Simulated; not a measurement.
# GaN: a line through a two-coordinate scan

How does the energy of GaN (P6_3mc, No. 186; 4 atoms in the cell) vary with lattice constant a (and b), at lattice constant c = 5.807 Å?

The COD entry's cell or inner coordinates are ideal or old and differ from later refinements, so a difference from it is no clean test against experiment.

Program: an electronic-structure code. Level of theory: DFT PBEsol, scalar-relativistic, plane waves, PAW. These are calculated values, not measurements.

15 further runs of the same task are left out: 15 set aside as unsound or not needed.

## Step 1: Starting point

The structure is hexagonal, space group P6_3mc (No. 186). The conventional cell has a = 3.182 Å, b = 3.182 Å, c = 5.185 Å, α = 90.00°, β = 90.00°, γ = 120.00°. Ga (site symmetry 3m) has 4 N at 1.95 Å as nearest neighbours. Around N (site symmetry 3m) lie 4 Ga at 1.95 Å.

Coordinates:

```xyz
4
Lattice="3.1825 0.0000 0.0000 -1.5912 2.7561 0.0000 0.0000 0.0000 5.1851" Properties=species:S:1:pos:R:3 pbc="T T T"
Ga    0.0000    1.8374   -0.0042
Ga    1.5912    0.9187    2.5884
N     0.0000    1.8374    1.9486
N     1.5912    0.9187    4.5412
```

This cell was relaxed beforehand with the same method: volume 11.37 Å³/atom, gap on the mesh 1.88 eV.

## Step 2: What is varied

The energy is mapped over the lattice constants a and c of the conventional cell.

The axes are (1) lattice constant a (and b): 7 values from 2.960 to 3.405 Å; (2) lattice constant c: 7 values from 4.563 to 5.807 Å.

Nothing else is relaxed (fractional coordinates fixed). Energies count from the relaxed crystal. Points are written as (first, second).

## Step 3: The run at (2.960 Å, 5.807 Å)

Contents of input.yaml:

```yaml
crystal:
  lattice:
    - [2.9597, 0.0, 0.0]
    - [-1.47985, 2.5631753876, 0.0]
    - [0.0, 0.0, 5.8074]
  atoms:
    - { symbol: Ga, position: [0.3333333333, 0.6666666667, 0.9991906513] }
    - { symbol: Ga, position: [0.6666666667, 0.3333333333, 0.4991906513] }
    - { symbol: "N", position: [0.3333333333, 0.6666666667, 0.3758093487] }
    - { symbol: "N", position: [0.6666666667, 0.3333333333, 0.8758093487] }
basis:
  ecutwfc: 520.0
kpoints:
  mp_grid: { grid: [12, 12, 6] }
hamiltonian:
  xc: pbesol
scf:
  occupations: { method: gaussian, width: 0.05 }
output:
  forces: true
  stress: true
  eigenvalues: true
  write_density: true
  write_potential: true
  elf: true
  volumetric_format: npy
```

The run is started by

```
> dft run input.yaml --threads 1 --pin off --max-ram 2048MiB --backend cpu --events-out ev --progress --plain --runs-dir out
```

Output:

```text
Warning: RAYON_NUM_THREADS=1 ignored (pool sized by the plan → 1); use --threads N
Engine: dft, x86_64-unknown-linux-gnu
Pseudopotentials: kind: paw
Pseudopotential: Ga, paw, valence charge 13, recommended cutoff 420 eV (normal), Ga.paw
Pseudopotential: N, paw, valence charge 5, recommended cutoff 420 eV (normal), N.paw
Functional definition: PBEsol
  exchange = pbesol_x
  correlation = pbesol_c
Crystal: 4 atoms, lattice volume = 44.056 Å³
Basis set: ecut = 520 eV, 1197 PW (Γ), exchange–correlation on 48×48×90 points (8 copies of the dense FFT grid, shifted against one another)
Bands: 22, of which v1, the nominal top of the filled ones, is band 18 counted from 1 (17 counted from 0)
Symmetry: 12 space group operations
Space group: P63mc (ITA 186), of the structure as read, at distance tolerance 3.5e-5 Å
k-points: 76 of 864 (time reversal used)
Non-local potential: Ga, projectors of the file, l = 0: 2, l = 1: 2, l = 2: 3, l = 3: 1
Non-local potential: N, projectors of the file, l = 0: 2, l = 1: 2, l = 2: 1
PAW form: soft (Blöchl's): semilocal exchange-correlation on the pseudo side does not see the compensation charge
PAW frozen core: Ga, regenerated for the run's functional, and the local potential with it (the file was generated under x = pbe(κ = 0.804, μ = 0.2195149727645171), c = pbe(β = 0.06672455060314922))
PAW frozen core: N, regenerated for the run's functional, and the local potential with it (the file was generated under x = pbe(κ = 0.804, μ = 0.2195149727645171), c = pbe(β = 0.06672455060314922))
PAW one-centre angular grid: Ga, 590 points (default); XC on 64 Gauss nodes
PAW one-centre angular grid: N, 110 points (default); XC on 64 Gauss nodes
Initial density: superposition of atomic densities (neutral atoms: chi_scale 0, normalization atom), corrected by the library's trained network
Initial wavefunctions: pseudopotential atomic-orbital guess
Functional: x = pbesol(κ = 0.804, μ = 0.12345679012345678), c = pbesol(β = 0.046)
SCF iter   1: F=—  HF=-8244.496558 eV  |F-HF|=—  |Δ(HF+E_count)|=         —  Δρ=1.16e-2  dr2=5.48e-2  ethr=1.77e-3  ⟨swp⟩=5.1  Hψ=6948  notcnv=0
preconditioner: auto → none  [insulator: Δε(μ)=0.524 eV  Ē_g=16.516 eV  σ=0.050 eV  W_gap=1.00  n_scr=10 (ndim 8)  ℏωp=33.6 eV  f_vac=0.001  D(μ)=0.00/eV (n_scr^D=0)  ε∞_Penn≈5.1]
SCF iter   2: F=—  HF=-8244.481390 eV  |F-HF|=—  |Δ(HF+E_count)|=   1.52e-2  Δρ=2.39e-3  dr2=2.22e-3  ethr=1.52e-4  ⟨swp⟩=2.4  Hψ=3272  notcnv=0
SCF iter   3: F=—  HF=-8244.480863 eV  |F-HF|=—  |Δ(HF+E_count)|=   5.27e-4  Δρ=6.90e-4  dr2=6.54e-5  ethr=6.17e-6  ⟨swp⟩=2.7  Hψ=2757  notcnv=0
SCF iter   4: F=—  HF=-8244.480851 eV  |F-HF|=—  |Δ(HF+E_count)|=   1.26e-5  Δρ=2.39e-4  dr2=8.99e-6  ethr=1.82e-7  ⟨swp⟩=2.2  Hψ=2892  notcnv=0
SCF iter   5: F=—  HF=-8244.480851 eV  |F-HF|=—  |Δ(HF+E_count)|=   6.43e-7  Δρ=4.90e-5  dr2=3.13e-7  ethr=2.50e-8  ⟨swp⟩=2.4  Hψ=3147  notcnv=0
SCF iter   6: F=-8244.480852 eV  HF=-8244.480852 eV  |F-HF|=6.81e-9  |Δ(HF+E_count)|=   2.82e-7  Δρ=5.98e-6  dr2=5.75e-9  ethr=2.78e-10  ⟨swp⟩=8.1  Hψ=11111  notcnv=0
SCF 1 converged in 6 iterations: F = -8244.480852 eV  dr2 = 5.75e-9
SCF converged after 6 iterations
Free energy (F): -8244.480852 eV
Harris-Foulkes:  -8244.480852 eV  (|F-HF|=6.81e-9)
Internal energy: -8244.480852 eV  (E = F + TS)
E sigma→0 (E₀):  -8244.480852 eV
Fermi energy:    10.776204 eV
--- Per-component energies (eV) ---
  E_band       = 0.621012
  E_kinetic    = 497.896015
  E_local      = -3893.242222  (includes V_loc(G=0)·N_el)
  E_nonlocal   = 952.166202
  E_hartree    = 1793.168539
  E_xc         = -257.181674
  E_vxc        = -269.971142  (∫ρ·V_xc dr)
  E_paw        = -4151.182094  (= ΣΔE_a)
  E_vpaw       = -872.565561  (= ΣTr[D̂ρ^β])
  E_aug_tail   = -0.000008  (compensation charges beyond the density's cutoff)
  E_ewald      = -3187.887764
  E_core_change = 1.782153  (= ΣΔE_core)
  E_smearing   = -0.000000  (= −TS)
  E_closure    = -0.000000  (closes the sum)
  Σ components = -8244.480852   (vs F -8244.480852, Δ=0.00e0)
--- Forces (eV/Å), atoms counted from 1 ---
  atom   1  Ga    -0.00000000    -0.00000000     1.01636434
  atom   2  Ga     0.00000000     0.00000000     1.01636434
  atom   3  N     -0.00000000    -0.00000000    -1.01636656
  atom   4  N      0.00000000     0.00000000    -1.01636656
  max |Σ_I F_I| component: 4.45e-6 eV/Å
--- Stress (GPa, compression-positive) ---
       38.201532       0.000000      -0.000000
        0.000000      38.201532       0.000000
        0.000000      -0.000000     -28.333249
  P = ⅓ Tr σ = 16.0233 GPa (160.233 kbar)
--- Band table (eV; the first three rows and the last of 76) ---
  k-point 0: bands = ["-6.3700", "-5.6037", "-3.5327", "-3.5327", "-3.5003", "-3.5003", "-3.4432", "-3.1523", "-3.1523", "-3.1062", "-3.1062", "-2.4666", "2.5704", "9.3189", "9.9395", "9.9395", "10.4682", "10.4682", "11.0814", "16.1266", "18.2416", "19.2272"]
  k-point 1: bands = ["-6.3163", "-5.6493", "-3.5309", "-3.5309", "-3.5028", "-3.5028", "-3.4159", "-3.1489", "-3.1489", "-3.1090", "-3.1090", "-2.6026", "2.9357", "8.3002", "9.9736", "9.9736", "10.4314", "10.4314", "12.0379", "15.9924", "18.1964", "19.0574"]
  k-point 2: bands = ["-6.1695", "-5.7804", "-3.5256", "-3.5256", "-3.5094", "-3.5094", "-3.3256", "-3.1399", "-3.1399", "-3.1168", "-3.1168", "-2.8889", "3.8950", "6.7409", "10.0676", "10.0676", "10.3319", "10.3319", "13.4122", "15.5130", "18.1804", "18.6893"]
  k-point 75: bands = ["-5.1568", "-5.1568", "-3.4002", "-3.4002", "-3.2790", "-3.2790", "-3.1718", "-3.1718", "-3.1276", "-3.1276", "-0.9186", "-0.9186", "4.0162", "4.0162", "5.5264", "5.5264", "8.1352", "8.1352", "15.3192", "15.3192", "16.6911", "16.6911"]
```

Run time: 9.2 s. Hardware: 1 thread of Intel Xeon 6975P-C (Granite Rapids), shared host; peak memory 0.42 GiB.

Density in a lattice plane of the grid's cell (edges 2.96 and 5.81 Å, at 0.333 of the third edge), which holds Ga and N.

Values in e/Å³, 12 rows by 6 columns:
```
 0.53  0.36  0.53  2.05  3.23  2.04
 0.37  0.17  0.38  1.92  3.40  1.92
 0.17  0.08  0.17  0.60  1.10  0.60
 0.11  0.07  0.12  0.30  0.48  0.30
 0.23  0.14  0.23  1.31  6.21  1.31
 0.46  0.33  0.46  6.07 52.53  6.04
 0.53  0.58  0.53  1.42  6.66  1.42
 0.37  0.50  0.37  0.28  0.34  0.28
 0.17  0.22  0.17  0.10  0.08  0.10
 0.11  0.14  0.11  0.07  0.05  0.07
 0.23  0.29  0.23  0.19  0.19  0.19
 0.44  0.51  0.46  0.68  0.96  0.68
```
Columns run along the first of these edges and rows up along the second, over one cell in 6 and 12 even steps from the bottom left corner. Atoms in the plane (fractional): Ga at (0.67, 0.50), N at (0.67, 0.88).

ELF in the same plane.

Ten even steps from ' ' (0.03) to '@' (0.82):
```
==::::::==%%@@##**##@@%%
**::..::**@@@@==  ==@@@@
**::..::**@@@@==..==@@@@
++::  ::++%%@@@@%%@@@@%%
--..  ..--**%%@@@@@@%%**
..      ..--++******++--
..      ..::::::::::::::
..........::::..  ..::::
::------::::..      ..::
--==++==--::    --    ::
==**##**==::..      ..::
**%%%%%%**--::......::--
**%%%%%%**--::::::::::--
++######++--..........--
--++++++--::          ::
..::::::..              
..........              
....::......::::::::::..
::::::::::--++++++++++--
--::::::--++%%%%%%%%%%++
```
Columns run along the first of these edges and rows up along the second, over one cell in 12 and 20 even steps from the bottom left corner. Atoms in the plane (fractional): Ga at (0.67, 0.50), N at (0.67, 0.88).

Both are smooth fields of the valence electrons: close to the nuclei they are not physical.

Maxima of ELF outside the ion cores: 0.84 beside N, off the lines to its neighbours, 0.7 Å from N; 0.83 in the shell around N, 0.6 Å from N.

That is 307 meV/atom from the zero.

## Step 4: The run at (3.108 Å, 5.807 Å)

input.yaml: that of step 3 with these lines changed.

```diff
@@ -2,4 +2,4 @@
   lattice:
-    - [2.9597, 0.0, 0.0]
-    - [-1.47985, 2.5631753876, 0.0]
+    - [3.1082, 0.0, 0.0]
+    - [-1.5541, 2.69178016, 0.0]
     - [0.0, 0.0, 5.8074]
```

The run is started by

```
> dft run input.yaml --threads 1 --pin off --max-ram 2048MiB --backend cpu --events-out ev --progress --plain --runs-dir out
```

Output:

```text
Warning: RAYON_NUM_THREADS=1 ignored (pool sized by the plan → 1); use --threads N
[... 7 set-up lines as earlier in the session ...]
Crystal: 4 atoms, lattice volume = 48.588 Å³
Basis set: ecut = 520 eV, 1311 PW (Γ), exchange–correlation on 48×48×90 points (8 copies of the dense FFT grid, shifted against one another)
Bands: 22, of which v1, the nominal top of the filled ones, is band 18 counted from 1 (17 counted from 0)
[... 1 set-up line as earlier in the session ...]
Space group: P63mc (ITA 186), of the structure as read, at distance tolerance 3.6e-5 Å
k-points: 76 of 864 (time reversal used)
[... 10 set-up lines as earlier in the session ...]
SCF iter   1: F=—  HF=-8245.082498 eV  |F-HF|=—  |Δ(HF+E_count)|=         —  Δρ=1.19e-2  dr2=6.79e-2  ethr=1.77e-3  ⟨swp⟩=5.3  Hψ=6824  notcnv=0
preconditioner: auto → Resta (q_TF=auto, 2.595 Å⁻¹)  ε∞=5.0  [insulator: Δε(μ)=0.630 eV  Ē_g=15.941 eV  σ=0.050 eV  W_gap=1.00  n_scr=22 (ndim 8)  ℏωp=32.0 eV  f_vac=0.008  D(μ)=0.00/eV (n_scr^D=0)  ε∞_Penn≈5.0]
SCF iter   2: F=—  HF=-8245.063927 eV  |F-HF|=—  |Δ(HF+E_count)|=   1.86e-2  Δρ=1.83e-3  dr2=1.39e-3  ethr=1.89e-4  ⟨swp⟩=2.1  Hψ=2927  notcnv=0
SCF iter   3: F=—  HF=-8245.063798 eV  |F-HF|=—  |Δ(HF+E_count)|=   1.29e-4  Δρ=9.60e-4  dr2=3.45e-4  ethr=3.86e-6  ⟨swp⟩=1.9  Hψ=2056  notcnv=0
SCF iter   4: F=—  HF=-8245.063791 eV  |F-HF|=—  |Δ(HF+E_count)|=   6.58e-6  Δρ=1.26e-4  dr2=7.63e-6  ethr=9.57e-7  ⟨swp⟩=2.4  Hψ=3031  notcnv=0
SCF iter   5: F=—  HF=-8245.063799 eV  |F-HF|=—  |Δ(HF+E_count)|=   7.51e-6  Δρ=8.65e-5  dr2=1.99e-6  ethr=2.12e-8  ⟨swp⟩=2.0  Hψ=3040  notcnv=0
SCF iter   6: F=-8245.063798 eV  HF=-8245.063798 eV  |F-HF|=3.26e-8  |Δ(HF+E_count)|=   1.14e-6  Δρ=1.42e-5  dr2=8.73e-8  ethr=2.78e-10  ⟨swp⟩=6.0  Hψ=11431  notcnv=0
SCF 1 converged in 6 iterations: F = -8245.063798 eV  dr2 = 8.73e-8
SCF converged after 6 iterations
Free energy (F): -8245.063798 eV
Harris-Foulkes:  -8245.063798 eV  (|F-HF|=3.26e-8)
Internal energy: -8245.063798 eV  (E = F + TS)
E sigma→0 (E₀):  -8245.063798 eV
Fermi energy:    9.201813 eV
--- Per-component energies (eV) ---
  E_band       = -45.529983
  E_kinetic    = 488.805810
  E_local      = -4023.045562  (includes V_loc(G=0)·N_el)
  E_nonlocal   = 951.449501
  E_hartree    = 1838.882478
  E_xc         = -253.708649
  E_vxc        = -265.498010  (∫ρ·V_xc dr)
  E_paw        = -4152.156967  (= ΣΔE_a)
  E_vpaw       = -875.021048  (= ΣTr[D̂ρ^β])
  E_aug_tail   = -0.000007  (compensation charges beyond the density's cutoff)
  E_ewald      = -3097.072554
  E_core_change = 1.782153  (= ΣΔE_core)
  E_smearing   = -0.000000  (= −TS)
  E_closure    = -0.000000  (closes the sum)
  Σ components = -8245.063798   (vs F -8245.063798, Δ=0.00e0)
--- Forces (eV/Å), atoms counted from 1 ---
  atom   1  Ga     0.00000000     0.00000000     0.23172607
  atom   2  Ga     0.00000000    -0.00000000     0.23172607
  atom   3  N      0.00000000     0.00000000    -0.23181504
  atom   4  N      0.00000000    -0.00000000    -0.23181504
  max |Σ_I F_I| component: 1.78e-4 eV/Å
--- Stress (GPa, compression-positive) ---
        5.903463      -0.000000       0.000000
       -0.000000       5.903463       0.000000
        0.000000       0.000000     -31.172073
  P = ⅓ Tr σ = -6.4550 GPa (-64.550 kbar)
--- Band table (eV; the first three rows and the last of 76) ---
  k-point 0: bands = ["-6.9310", "-6.3232", "-4.8483", "-4.8483", "-4.8179", "-4.8179", "-4.7957", "-4.5888", "-4.5888", "-4.5453", "-4.5453", "-3.7443", "1.7976", "8.1690", "8.2654", "8.2654", "8.8370", "8.8370", "9.5643", "13.5753", "16.4704", "17.3405"]
  k-point 1: bands = ["-6.8818", "-6.3519", "-4.8467", "-4.8467", "-4.8203", "-4.8203", "-4.7666", "-4.5855", "-4.5855", "-4.5478", "-4.5478", "-3.8837", "2.1402", "7.1884", "8.3021", "8.3021", "8.7970", "8.7970", "10.4613", "13.5218", "16.3711", "17.1045"]
  k-point 2: bands = ["-6.7508", "-6.4406", "-4.8420", "-4.8420", "-4.8268", "-4.8268", "-4.6683", "-4.5767", "-4.5767", "-4.5550", "-4.5550", "-4.1873", "3.0458", "5.7291", "8.4034", "8.4034", "8.6891", "8.6891", "11.6671", "13.2726", "16.2134", "16.6324"]
  k-point 75: bands = ["-6.0983", "-6.0983", "-4.7462", "-4.7462", "-4.6800", "-4.6800", "-4.5858", "-4.5858", "-4.5663", "-4.5663", "-2.5549", "-2.5549", "2.8848", "2.8848", "4.5833", "4.5833", "6.9677", "6.9677", "13.6570", "13.6570", "15.2234", "15.2234"]
```

Wall time 5.8 s (1 thread of Intel Xeon 6975P-C (Granite Rapids), shared host); peak memory 0.43 GiB.

Density in a lattice plane of the grid's cell (edges 3.11 and 5.81 Å, at 0.333 of the third edge), which holds Ga and N.

Values in e/Å³, 12 rows by 6 columns:
```
 0.44  0.31  0.47  1.81  3.23  1.83
 0.31  0.15  0.33  1.70  3.37  1.72
 0.15  0.07  0.15  0.56  1.06  0.56
 0.10  0.06  0.10  0.29  0.47  0.29
 0.19  0.12  0.20  1.04  5.38  1.11
 0.37  0.27  0.39  3.87 44.04  4.62
 0.45  0.50  0.47  1.12  5.77  1.20
 0.31  0.43  0.33  0.25  0.32  0.25
 0.15  0.20  0.15  0.09  0.08  0.09
 0.10  0.13  0.10  0.07  0.05  0.07
 0.19  0.26  0.20  0.17  0.18  0.17
 0.37  0.44  0.39  0.61  0.91  0.61
```
Columns run along the first of these edges and rows up along the second, over one cell in 6 and 12 even steps from the bottom left corner. Atoms in the plane (fractional): Ga at (0.67, 0.50), N at (0.67, 0.88).

ELF in the same plane.

Values, 12 rows by 6 columns:
```
0.46 0.19 0.47 0.81 0.31 0.79
0.51 0.13 0.51 0.79 0.37 0.78
0.29 0.06 0.30 0.73 0.83 0.73
0.13 0.05 0.13 0.24 0.26 0.24
0.19 0.18 0.19 0.18 0.07 0.18
0.27 0.46 0.30 0.10 0.19 0.10
0.46 0.66 0.46 0.19 0.08 0.18
0.51 0.64 0.50 0.20 0.19 0.20
0.29 0.44 0.30 0.11 0.07 0.10
0.13 0.19 0.13 0.06 0.04 0.06
0.19 0.20 0.19 0.27 0.30 0.27
0.27 0.22 0.30 0.69 0.71 0.69
```
Columns run along the first of these edges and rows up along the second, over one cell in 6 and 12 even steps from the bottom left corner. Atoms in the plane (fractional): Ga at (0.67, 0.50), N at (0.67, 0.88).

Both are smooth fields of the valence electrons: close to the nuclei they are not physical.

The highest ELF values outside the cores: 0.85 on the N–Ga line, 0.7 Å from N; 0.84 in the shell around N, 0.6 Å from N.

Energy on the map's scale: 161 meV/atom.

[end of part 1 of 2]
